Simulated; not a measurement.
# TiPt: stress in a strained cell

Aim: deform TiPt (equal xx and yy strain of -2 %) and compute stress, forces and field gradients with LAPW, PAW and all-electron datasets made for the crystal.

Computed with an electronic-structure code (DFT PBEsol, scalar-relativistic, unless a step's input says otherwise).

## (1) The system as given

It takes space group Pm-3m (No. 221, cubic). The conventional cell has a = 3.192 Å, b = 3.192 Å, c = 3.192 Å, α = 90.00°, β = 90.00°, γ = 90.00°. Ti (site symmetry m-3m) has 8 Pt at 2.76 Å as nearest neighbours. Around Pt (site symmetry m-3m) lie 8 Ti at 2.76 Å.

Coordinates:

```
Ti Pt
1.0
     3.19200    0.00000    0.00000
     0.00000    3.19200    0.00000
     0.00000    0.00000    3.19200
Ti Pt
1 1
Direct
  0.50000 0.50000 0.50000
  0.00000 0.00000 0.00000
```

Atoms are numbered in the order of the input: Ti1, Pt2.

## (2) The deformed structure

Space group Pm-3m before, P4/mmm after.

## (3) All-electron LAPW

The input, input.yaml:

```yaml
crystal:
  lattice:
    - [3.12816, 0.0, 0.0]
    - [0.0, 3.12816, 0.0]
    - [0.0, 0.0, 3.192]
  atoms:
    - { symbol: Ti, position: [0.5, 0.5, 0.5] }
    - { symbol: Pt, position: [0.0, 0.0, 0.0] }
kpoints:
  mp_grid: { grid: [10, 10, 10] }
  band_path:
    path:
      - [0.0, 0.0, 0.0]
      - [0.0, 0.5, 0.0]
      - [0.5, 0.5, 0.0]
      - [0.0, 0.0, 0.0]
      - [0.0, 0.0, 0.5]
      - [0.0, 0.5, 0.5]
      - [0.5, 0.5, 0.5]
      - [0.0, 0.0, 0.5]
      - [0.0, 0.5, 0.0]
    npoints: 5
scf:
  occupations: { method: fermi_dirac, width: 0.05 }
hamiltonian:
  xc: pbesol
  pseudopotentials: { kind: all_electron, lapw: { basis_error: 0.0005 } }
output:
  forces: true
  stress: true
  eigenvalues: true
```

Command:

```sh
$ dft run input.yaml --threads 1 --pin off --max-ram 3072MiB --backend cpu --events-out ev --progress --plain --runs-dir out
```

The log of the run, shortened:

```text
LAPW: plane waves up to 8.600 Å⁻¹, error target 5.0e-4 eV per atom; small_component_spin mean_spin; Ti in spheres of 1.323 Å, 12 of its electrons in bands, Dirac shells []; Pt in spheres of 1.404 Å, 42 of its electrons in bands, Dirac shells []
[...]
Pseudopotentials: kind: all_electron
Pseudopotential: Ti, LAPW, valence charge 12, Koelling and Harmon's equation, gaussian nucleus
Pseudopotential: Pt, LAPW, valence charge 42, Koelling and Harmon's equation, gaussian nucleus
Functional definition: PBEsol
[...]
Crystal: 2 atoms, lattice volume = 31.235 Å³
Basis set: ecut = 281.7558659571376 eV, 341 PW (Γ), exchange–correlation at level 2
Bands: 33, of which v1, the nominal top of the filled ones, is band 27 counted from 1 (26 counted from 0)
Symmetry: 16 space group operations
Space group: P4/mmm (ITA 123), of the structure as read, at distance tolerance 3.1e-5 Å
k-points: 126 of 1000
[...]
SCF iter   1: F=—  HF=-524028.421874 eV  |F-HF|=—  |Δ(HF+E_count)|=         —  Δρ=5.42e-2  dr2=1.20e0  ethr=2.23e-3  ⟨swp⟩=2.0  Hψ=26850  notcnv=0
[...]
the basis was enlarged: its passes take 339.0 KiB over the memory plan, 1 of 1 planned eigensolver slots
[...]
SCF iter  11: F=-524027.302147 eV  HF=-524027.302147 eV  |F-HF|=8.79e-9  |Δ(HF+E_count)|=   5.62e-8  Δρ=7.05e-6  dr2=1.68e-8  ethr=8.27e-10  ⟨swp⟩=2.0  Hψ=12355  notcnv=0
[...]
NSCF: frozen V_eff on 41 k-points
SCF converged after 11 iterations
Free energy (F): -524027.302147 eV
[...]
E sigma→0 (E₀):  -524027.291225 eV
Entropy (-TS):   -0.021844 eV (-10.922 meV/atom)
Fermi energy:    21.999102 eV
[...]
--- Forces (eV/Å), atoms counted from 1 ---
  atom   1  Ti    -0.00000000     0.00000000     0.00000000
  atom   2  Pt     0.00000000     0.00000000     0.00000000
[...]
--- Stress (GPa, compression-positive) ---
       -1.766218       0.000000       0.000000
        0.000000      -1.766218       0.000000
        0.000000       0.000000      -1.386203
  P = ⅓ Tr σ = -1.6395 GPa (-16.395 kbar)
--- Band table (eV; the first three rows and the last of 126) ---
[...]
```

It took 50 s on 1 thread of Arm Neoverse V2, shared host; peak memory 0.6 GiB.

In short: pressure -1.64 GPa; no gap.

## (4) PAW on the default files

The input, input.yaml:

```yaml
crystal:
  lattice:
    - [3.12816, 0.0, 0.0]
    - [0.0, 3.12816, 0.0]
    - [0.0, 0.0, 3.192]
  atoms:
    - { symbol: Ti, position: [0.5, 0.5, 0.5] }
    - { symbol: Pt, position: [0.0, 0.0, 0.0] }
kpoints:
  mp_grid: { grid: [10, 10, 10] }
scf:
  occupations: { method: fermi_dirac, width: 0.05 }
hamiltonian:
  xc: pbesol
  pseudopotentials: { kind: paw }
output:
  forces: true
  stress: true
  eigenvalues: true
  efg: { contact_densities: true }
  write_density: true
  write_potential: true
  elf: true
  volumetric_format: npy
```

Command:

```sh
$ dft run input.yaml --threads 1 --pin off --max-ram 3072MiB --backend cpu --events-out ev --progress --plain --runs-dir out
```

The log of the run, shortened:

```text
Pt: output.efg is read without spin–orbit coupling, which moves field gradients at and beside such atoms by some per cent and up to a factor of two; PAW files take it under magnetization.noncollinear and magnetization.spin_orbit
[...]
Pseudopotentials: kind: paw
Pseudopotential: Ti, paw, valence charge 12, recommended cutoff 420 eV (normal)
Pseudopotential: Pt, paw, valence charge 18, recommended cutoff 420 eV (normal)
Functional definition: PBEsol
[...]
Crystal: 2 atoms, lattice volume = 31.235 Å³
Basis set: ecut = 420 eV, 619 PW (Γ), exchange–correlation on 48×48×48 points (8 copies of the dense FFT grid, shifted against one another)
Bands: 19, of which v1, the nominal top of the filled ones, is band 15 counted from 1 (14 counted from 0)
Symmetry: 16 space group operations
Space group: P4/mmm (ITA 123), of the structure as read, at distance tolerance 3.1e-5 Å
k-points: 126 of 1000
[...]
  atom   1  Ti     0.00000000    -0.00000000     0.00000000
  atom   2  Pt    -0.00000000     0.00000000     0.00000000
[...]
--- Stress (GPa, compression-positive) ---
       -1.745975       0.000000       0.000000
        0.000000      -1.745975       0.000000
        0.000000       0.000000      -1.378826
  P = ⅓ Tr σ = -1.6236 GPa (-16.236 kbar)
--- PAW observables at the nuclei: V_zz in 10²¹ V/m², potentials from the cell's mean, atoms counted from 1 ---
  atom   1  Ti V_zz =    +0.123852   η = 0.0000   by run symmetry: allowed
            electrostatic potential = -2538.529802 V   contact ρ = 56641.825900 e/Å³
  atom   2  Pt V_zz =    +0.461938   η = 0.0000   by run symmetry: allowed
            electrostatic potential = -16122.040939 V   contact ρ = 12069576.231640 e/Å³
--- Band table (eV; the first three rows and the last of 126) ---
  k-point 0: bands = ["-79.8005", "-38.1958", "-33.9603", "-33.9542", "-33.9542", "-14.4758", "-14.4464", "-14.4464", "10.2260", "13.2562", "13.2649", "16.0019", "16.0019", "16.1340", "19.7053", "19.8702", "21.4616", "21.4761", "21.4761"]
[...]
```

It took 6.5 s on 1 thread of Arm Neoverse V2, shared host; peak memory 0.43 GiB.

This run gives: pressure -1.62 GPa; no gap; Vzz Ti1 0.12 (η = 0.00), Pt2 0.46 (η = 0.00) (10²¹ V/m²).

Density in a lattice plane of the grid's cell (edges 3.13 and 3.19 Å, at 0.000 of the third edge), which holds Pt.

Ten even steps from '0' (0.16 e/Å³) to '9' (12.09 e/Å³):
```
988643100000000000134688
876532100000000000123567
654321000000000000012345
332210000000000000001223
111100000000000000000111
000000000000000000000000
000000000000000000000000
000000000000000000000000
000000000000000000000000
000000000000000000000000
000000000000000000000000
000000000000000000000000
000000000000000000000000
000000000000000000000000
111100000000000000000111
332210000000000000001223
654321000000000000012345
876532100000000000123567
988643100000000000134688
998753110000000001135789
```
Columns run along the first of these edges and rows up along the second, over one cell in 24 and 20 even steps from the bottom left corner. Atoms in the plane (fractional): Pt at (0.00, 0.00).

ELF in the same plane.

Ten even steps from '0' (0.22) to '9' (0.68):
```
999987532111111123578999
999986421111111112468999
998865321122122112356889
877643222222222222234677
554432222322222322223445
322222233322222333222222
111122233222122233222111
111122222211111222222111
111122222110001122222111
011112221100000112221111
111122222110001122222111
111122222211111222222111
111122233222122233222111
322222233322222333222222
554432222322222322223445
877643222222222222234677
998865321122122112356889
999986421111111112468999
999987532111111123578999
999997532111111123579999
```
Columns run along the first of these edges and rows up along the second, over one cell in 24 and 20 even steps from the bottom left corner. Atoms in the plane (fractional): Pt at (0.00, 0.00).

Both are smooth fields of the valence electrons: close to the nuclei they are not physical.

## (5) All-electron PAW on datasets made for the crystal

Changes to input.yaml since step 4:

```diff
@@ -14,3 +14,3 @@
   xc: pbesol
-  pseudopotentials: { kind: paw }
+  pseudopotentials: { kind: all_electron, datasets: crystal }
 output:
@@ -20,5 +20 @@
   efg: { contact_densities: true }
-  write_density: true
-  write_potential: true
-  elf: true
-  volumetric_format: npy
```

Command:

```sh
$ dft run input.yaml --threads 1 --pin off --max-ram 3072MiB --backend cpu --events-out ev --progress --plain --runs-dir out
```

The log of the run, shortened:

```text
[...]
band count auto-derived: 13 (N_el = 14.0; filled up to band 7; 11 by the electrons, moments and atoms)
Pt: output.efg is read without spin–orbit coupling, which moves field gradients at and beside such atoms by some per cent and up to a factor of two; PAW files take it under magnetization.noncollinear and magnetization.spin_orbit
[...]
Pseudopotentials: kind: all_electron
Pseudopotential: Ti, paw, valence charge 12, recommended cutoff 300 eV (normal), Koelling and Harmon's equation, gaussian nucleus
Pseudopotential: Pt, paw, valence charge 18, recommended cutoff 300 eV (normal), Koelling and Harmon's equation, gaussian nucleus
Functional definition: PBEsol
[...]
Crystal: 2 atoms, lattice volume = 31.235 Å³
Basis set: ecut = 300 eV, 373 PW (Γ), exchange–correlation on 36×36×40 points (8 copies of the dense FFT grid, shifted against one another)
[...]
  atom   1  Ti     0.00000000    -0.00000000     0.00000000
  atom   2  Pt    -0.00000000     0.00000000     0.00000000
[...]
--- Stress (GPa, compression-positive) ---
       -1.761427       0.000000       0.000000
        0.000000      -1.761427       0.000000
        0.000000       0.000000      -1.381644
  P = ⅓ Tr σ = -1.6348 GPa (-16.348 kbar)
  It holds what live shells' own plane waves past their cutoff add
--- PAW observables at the nuclei: V_zz in 10²¹ V/m², potentials from the cell's mean, atoms counted from 1 ---
  atom   1  Ti V_zz =    +0.135313   η = 0.0000   by run symmetry: allowed
            electrostatic potential = -2537.055498 V   contact ρ = 56688.777334 e/Å³
  atom   2  Pt V_zz =    +0.429895   η = 0.0000   by run symmetry: allowed
            electrostatic potential = -16119.165032 V   contact ρ = 12062442.433251 e/Å³
--- Band table (eV; the first three rows and the last of 126) ---
  k-point 0: bands = ["13.1077", "16.1389", "16.1475", "18.8865", "18.8865", "19.0186", "22.5895", "22.7545", "24.3449", "24.3595", "24.3595"]
[...]
```

Wall time 13 s (1 thread of Arm Neoverse V2, shared host); peak memory 0.58 GiB.

This run gives: pressure -1.63 GPa; no gap; Vzz Ti1 0.14 (η = 0.00), Pt2 0.43 (η = 0.00) (10²¹ V/m²).

## (6) Stress and forces compared

Stress (GPa, compression positive):

```csv
method,xx,yy,zz,yz,xz,xy
LAPW,-1.77,-1.77,-1.39,0.00,0.00,0.00
PAW,-1.75,-1.75,-1.38,0.00,0.00,0.00
crystal datasets,-1.76,-1.76,-1.38,0.00,0.00,0.00
```

| method | pressure (GPa) | Vzz Ti1 (10²¹ V/m²) | Vzz Pt2 (10²¹ V/m²) | SCF cycles, all passes |
| --- | --- | --- | --- | --- |
| LAPW | -1.64 | – | – | 11 |
| PAW | -1.62 | 0.12 | 0.46 | 6 |
| crystal datasets | -1.63 | 0.14 | 0.43 | 10 |

## (7) Results

| quantity | value |
| --- | --- |
| pressure | LAPW -1.64, PAW -1.62, crystal datasets -1.63 GPa |
| largest shear or deviatoric stress (LAPW) | 0.25 GPa |

**Reading.** The largest part of the stress beyond the pressure is 0.25 GPa in size, in the zz component; the atoms are carried along and not relaxed. No run of the undeformed cell stands beside it, so the pressure holds what the given cell had before the change. PAW: stress within 0.02 GPa of LAPW. Crystal datasets: stress within 0.01 GPa of LAPW. Spin-orbit coupling is left out, though the cell holds Pt; in elements this heavy it can shift bands and gaps by tenths of an eV.
